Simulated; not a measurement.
# WSe2: moving one atom along a line

The task, for WSe2: measure how stiffly atom 3 (Se) is held.

Computed with an electronic-structure code (DFT PBE+D3(BJ), scalar-relativistic, plane waves, PAW, unless a step's input says otherwise).

2 further runs of the same task are left out: 2 set aside as unsound or not needed.

### Step 1. The starting structure

Symmetry: P6_3/mmc, No. 194, hexagonal system. The conventional cell has a = 3.279 Å, b = 3.279 Å, c = 12.789 Å, α = 90.00°, β = 90.00°, γ = 120.00°. Around W (site symmetry -6m2) lie 6 Se at 2.53 Å. Se (site symmetry 3m) is surrounded by 3 W at 2.53 Å.

Structure file:

```cif
data_structure
_symmetry_space_group_name_H-M 'P 1'
_symmetry_Int_Tables_number 1
_cell_length_a 3.2790
_cell_length_b 3.2790
_cell_length_c 12.7886
_cell_angle_alpha 90.000
_cell_angle_beta 90.000
_cell_angle_gamma 120.000
_cell_volume 119.08
loop_
_atom_site_label
_atom_site_type_symbol
_atom_site_fract_x
_atom_site_fract_y
_atom_site_fract_z
_atom_site_occupancy
W1 W 0.33333 0.66667 0.25000 1
W2 W 0.66667 0.33333 0.75000 1
Se1 Se 0.33333 0.66667 0.61829 1
Se2 Se 0.66667 0.33333 0.11829 1
Se3 Se 0.33333 0.66667 0.88171 1
Se4 Se 0.66667 0.33333 0.38171 1
```

It is the result of an earlier relaxation at this level (volume 19.85 Å³/atom; gap on the mesh: 0.90 eV).

### Step 2. Zero of energy

Reference values: F = -42652.0115 eV; pressure -0.01 GPa; largest force 0.002 eV/Å; gap on the mesh 0.90 eV. It was computed beforehand with the settings of the runs below.

### Step 3. Setting up moving one atom along a line

Atom 3 (Se) is moved by x along the Cartesian unit vector (0.707, 0.707, 0.000); the cell and all other atoms stay fixed. Forces below are components along that vector, summed over the moved atoms. In a periodic cell its images move with it.

### Step 4. Point x = -0.450 Å

The input, input.yaml:

```yaml
crystal:
  lattice:
    - [3.2790275592, 0.0, 0.0]
    - [-1.6395137796, 2.839721166, 0.0]
    - [0.0, 0.0, 12.7886113051]
  atoms:
    - { symbol: W, position: [0.3333333333, 0.6666666667, 0.25] }
    - { symbol: W, position: [0.6666666667, 0.3333333333, 0.75] }
    - { symbol: Se, position: [0.1802666777, 0.5546140978, 0.6182912222] }
    - { symbol: Se, position: [0.6666666667, 0.3333333333, 0.1182912222] }
    - { symbol: Se, position: [0.3333333333, 0.6666666667, 0.8817087778] }
    - { symbol: Se, position: [0.6666666667, 0.3333333333, 0.3817087778] }
basis:
  ecutwfc: 420
kpoints:
  mp_grid: { grid: [12, 12, 2] }
hamiltonian:
  xc: pbe
  dispersion: d3bj
scf:
  occupations: { method: gaussian, width: 0.05 }
output:
  forces: true
  stress: true
  eigenvalues: true
```

The run is started by

```bash
$ dft run input.yaml --threads 1 --pin off --max-ram 2560MiB --backend cpu --events-out ev --progress --plain --runs-dir out
```

Output, shortened:

```text
Warning: RAYON_NUM_THREADS=1 ignored (pool sized by the plan → 1); use --threads N
[...]
Pseudopotentials: kind: paw
Pseudopotential: W, paw, valence charge 14, recommended cutoff 420 eV (normal), W.paw
Pseudopotential: Se, paw, valence charge 16, recommended cutoff 420 eV (normal), Se.paw
Functional definition: PBE
[...]
Crystal: 6 atoms, lattice volume = 119.081 Å³
Basis set: ecut = 420 eV, 2347 PW (Γ), exchange–correlation on 48×48×180 points (8 copies of the dense FFT grid, shifted against one another)
Bands: 56, of which v1, the nominal top of the filled ones, is band 46 counted from 1 (45 counted from 0)
Symmetry: 1 space group operations
Space group: P1 (ITA 1), of the structure as read, at distance tolerance 4.9e-5 Å
k-points: 148 of 288 (time reversal used)
[...]
SCF iter   1: F=—  HF=-42650.998114 eV  |F-HF|=—  |Δ(HF+E_count)|=         —  Δρ=4.77e-3  dr2=3.06e-2  ethr=1.77e-3  ⟨swp⟩=6.2  Hψ=29275  notcnv=0  defer=4
[...]
SCF iter   8: F=-42651.006460 eV  HF=-42651.006460 eV  |F-HF|=2.48e-8  |Δ(HF+E_count)|=   3.14e-8  Δρ=4.68e-6  dr2=3.16e-8  ethr=1.09e-10  ⟨swp⟩=7.8  Hψ=34561  notcnv=0
[...]
SCF converged after 8 iterations
Free energy (F): -42651.006460 eV
[...]
E sigma→0 (E₀):  -42651.006460 eV
Fermi energy:    13.789729 eV
[...]
--- Forces (eV/Å), atoms counted from 1 ---
  atom   1  W     -0.02561124    -0.01936200     0.00927157
  atom   2  W     -3.66427606    -2.70770131     2.56578033
  atom   3  Se     3.84529377     2.67252009    -2.63409519
  atom   4  Se     0.00836647     0.00579386    -0.00169467
  atom   5  Se    -0.12591159     0.07740037     0.08064205
  atom   6  Se    -0.03787295    -0.02865718    -0.01986110
[...]
--- Stress (GPa, compression-positive) ---
        3.330372       1.511433      -8.551325
        1.511433      -0.138891      -5.529386
       -8.551325      -5.529387       6.219190
  P = ⅓ Tr σ = 3.1369 GPa (31.369 kbar)
--- Band table (eV; the first three rows and the last of 148) ---
[...]
```

It took 92 s on 1 thread of Arm Neoverse V1, shared host; peak memory 0.83 GiB.

### Step 5. x = 0.300 Å

Edit input.yaml of step 4 so:

```diff
@@ -8,3 +8,3 @@
     - { symbol: W, position: [0.6666666667, 0.3333333333, 0.75] }
-    - { symbol: Se, position: [0.1802666777, 0.5546140978, 0.6182912222] }
+    - { symbol: Se, position: [0.4353777704, 0.7413683792, 0.6182912222] }
     - { symbol: Se, position: [0.6666666667, 0.3333333333, 0.1182912222] }
```

The run is started by

```bash
$ dft run input.yaml --threads 1 --pin off --max-ram 2560MiB --backend cpu --events-out ev --progress --plain --runs-dir out
```

Output, shortened:

```text
Warning: RAYON_NUM_THREADS=1 ignored (pool sized by the plan → 1); use --threads N
[...]
[... 4 set-up lines as earlier in the session ...]
[...]
Crystal: 6 atoms, lattice volume = 119.081 Å³
Basis set: ecut = 420 eV, 2347 PW (Γ), exchange–correlation on 48×48×180 points (8 copies of the dense FFT grid, shifted against one another)
Bands: 56, of which v1, the nominal top of the filled ones, is band 46 counted from 1 (45 counted from 0)
[... 2 set-up lines as earlier in the session ...]
k-points: 148 of 288 (time reversal used)
[...]
SCF iter   1: F=—  HF=-42651.638387 eV  |F-HF|=—  |Δ(HF+E_count)|=         —  Δρ=4.52e-3  dr2=1.39e-2  ethr=1.77e-3  ⟨swp⟩=6.2  Hψ=29199  notcnv=0  defer=6
[...]
SCF iter   8: F=-42651.649858 eV  HF=-42651.649858 eV  |F-HF|=6.26e-9  |Δ(HF+E_count)|=   1.60e-9  Δρ=3.27e-6  dr2=1.67e-8  ethr=1.09e-10  ⟨swp⟩=7.9  Hψ=31030  notcnv=0
[...]
SCF converged after 8 iterations
Free energy (F): -42651.649858 eV
[...]
E sigma→0 (E₀):  -42651.649858 eV
Fermi energy:    13.775618 eV
[...]
--- Forces (eV/Å), atoms counted from 1 ---
  atom   1  W      0.00988802     0.01297966     0.00261938
  atom   2  W      1.47635824     1.89360068     0.79152798
  atom   3  Se    -1.34278676    -1.85819056    -0.82546530
  atom   4  Se    -0.00326446    -0.00436247     0.00095001
  atom   5  Se    -0.15497121    -0.06279813     0.03817943
  atom   6  Se     0.01477652     0.01877325    -0.00779058
[...]
--- Stress (GPa, compression-positive) ---
       -0.490766      -1.120921       2.502412
       -1.120921       1.632754       3.835287
        2.502412       3.835287       1.975205
  P = ⅓ Tr σ = 1.0391 GPa (10.391 kbar)
--- Band table (eV; the first three rows and the last of 148) ---
[...]
```

It took 90 s on 1 thread of Arm Neoverse V1, shared host; peak memory 0.84 GiB.

### Step 6. x = -0.150 Å

Edit input.yaml of step 5 so:

```diff
@@ -8,3 +8,3 @@
     - { symbol: W, position: [0.6666666667, 0.3333333333, 0.75] }
-    - { symbol: Se, position: [0.4353777704, 0.7413683792, 0.6182912222] }
+    - { symbol: Se, position: [0.2823111148, 0.6293158104, 0.6182912222] }
     - { symbol: Se, position: [0.6666666667, 0.3333333333, 0.1182912222] }
```

The run is started by

```bash
$ dft run input.yaml --threads 1 --pin off --max-ram 2560MiB --backend cpu --events-out ev --progress --plain --runs-dir out
```

Output, shortened:

```text
Warning: RAYON_NUM_THREADS=1 ignored (pool sized by the plan → 1); use --threads N
[...]
[... 4 set-up lines as earlier in the session ...]
[...]
Crystal: 6 atoms, lattice volume = 119.081 Å³
Basis set: ecut = 420 eV, 2347 PW (Γ), exchange–correlation on 48×48×180 points (8 copies of the dense FFT grid, shifted against one another)
Bands: 56, of which v1, the nominal top of the filled ones, is band 46 counted from 1 (45 counted from 0)
[... 2 set-up lines as earlier in the session ...]
k-points: 148 of 288 (time reversal used)
[...]
SCF iter   1: F=—  HF=-42651.894016 eV  |F-HF|=—  |Δ(HF+E_count)|=         —  Δρ=4.43e-3  dr2=8.41e-3  ethr=1.77e-3  ⟨swp⟩=6.2  Hψ=29385  notcnv=0  defer=4
[...]
SCF iter   7: F=-42651.906552 eV  HF=-42651.906552 eV  |F-HF|=1.55e-8  |Δ(HF+E_count)|=   1.80e-8  Δρ=4.43e-6  dr2=4.65e-8  ethr=1.09e-10  ⟨swp⟩=8.4  Hψ=31659  notcnv=0
[...]
SCF converged after 7 iterations
Free energy (F): -42651.906552 eV
[...]
E sigma→0 (E₀):  -42651.906552 eV
Fermi energy:    13.781162 eV
[...]
--- Forces (eV/Å), atoms counted from 1 ---
  atom   1  W     -0.00726459    -0.00647455     0.00097076
  atom   2  W     -1.07179246    -0.96566780     0.24917208
  atom   3  Se     1.07394144     0.94324733    -0.25668102
  atom   4  Se     0.00251127     0.00223829     0.00142544
  atom   5  Se     0.01284640     0.03591748     0.00853210
  atom   6  Se    -0.01024240    -0.00926062    -0.00340741
[...]
--- Stress (GPa, compression-positive) ---
        0.707389       0.531811      -2.278051
        0.531811      -0.372630      -1.940580
       -2.278051      -1.940580       0.600869
  P = ⅓ Tr σ = 0.3119 GPa (3.119 kbar)
--- Band table (eV; the first three rows and the last of 148) ---
[...]
```

It took 89 s on 1 thread of Arm Neoverse V1, shared host; peak memory 0.84 GiB.

### Step 7. Results of the scan

Collected from the runs (energy zero: the undisturbed cell):

| x (Å) | ΔE (meV/cell) | force on the moved atoms (eV/Å) | pressure (GPa) | gap on the mesh (eV) |
| --- | --- | --- | --- | --- |
| -0.450 | 1005.0 | 4.609 | 3.1 | 0.84 |
| -0.150 | 104.9 | 1.426 | 0.3 | 0.86 |
| 0.000 | 0.0 | 0.000 | 0.0 | 0.90 |
| 0.300 | 361.6 | -2.263 | 1.0 | 0.84 |

### Step 8. Summary of results

| quantity | value |
| --- | --- |
| force constant along x, from the points at -0.150, 0 and 0.300 Å | 8.85 eV/Å² |

What this shows: Near the site the force constant is 8.85 eV/Å²; for the mass of Se against a rigid frame that is a vibration of about 175 cm⁻¹. The step of 0.30 Å is wide, so anharmonic terms mix in. No sampled point lies below the undisturbed cell. The gap on the mesh stays between 0.84 and 0.90 eV. Spin-orbit coupling is left out, which matters for the bands of W.
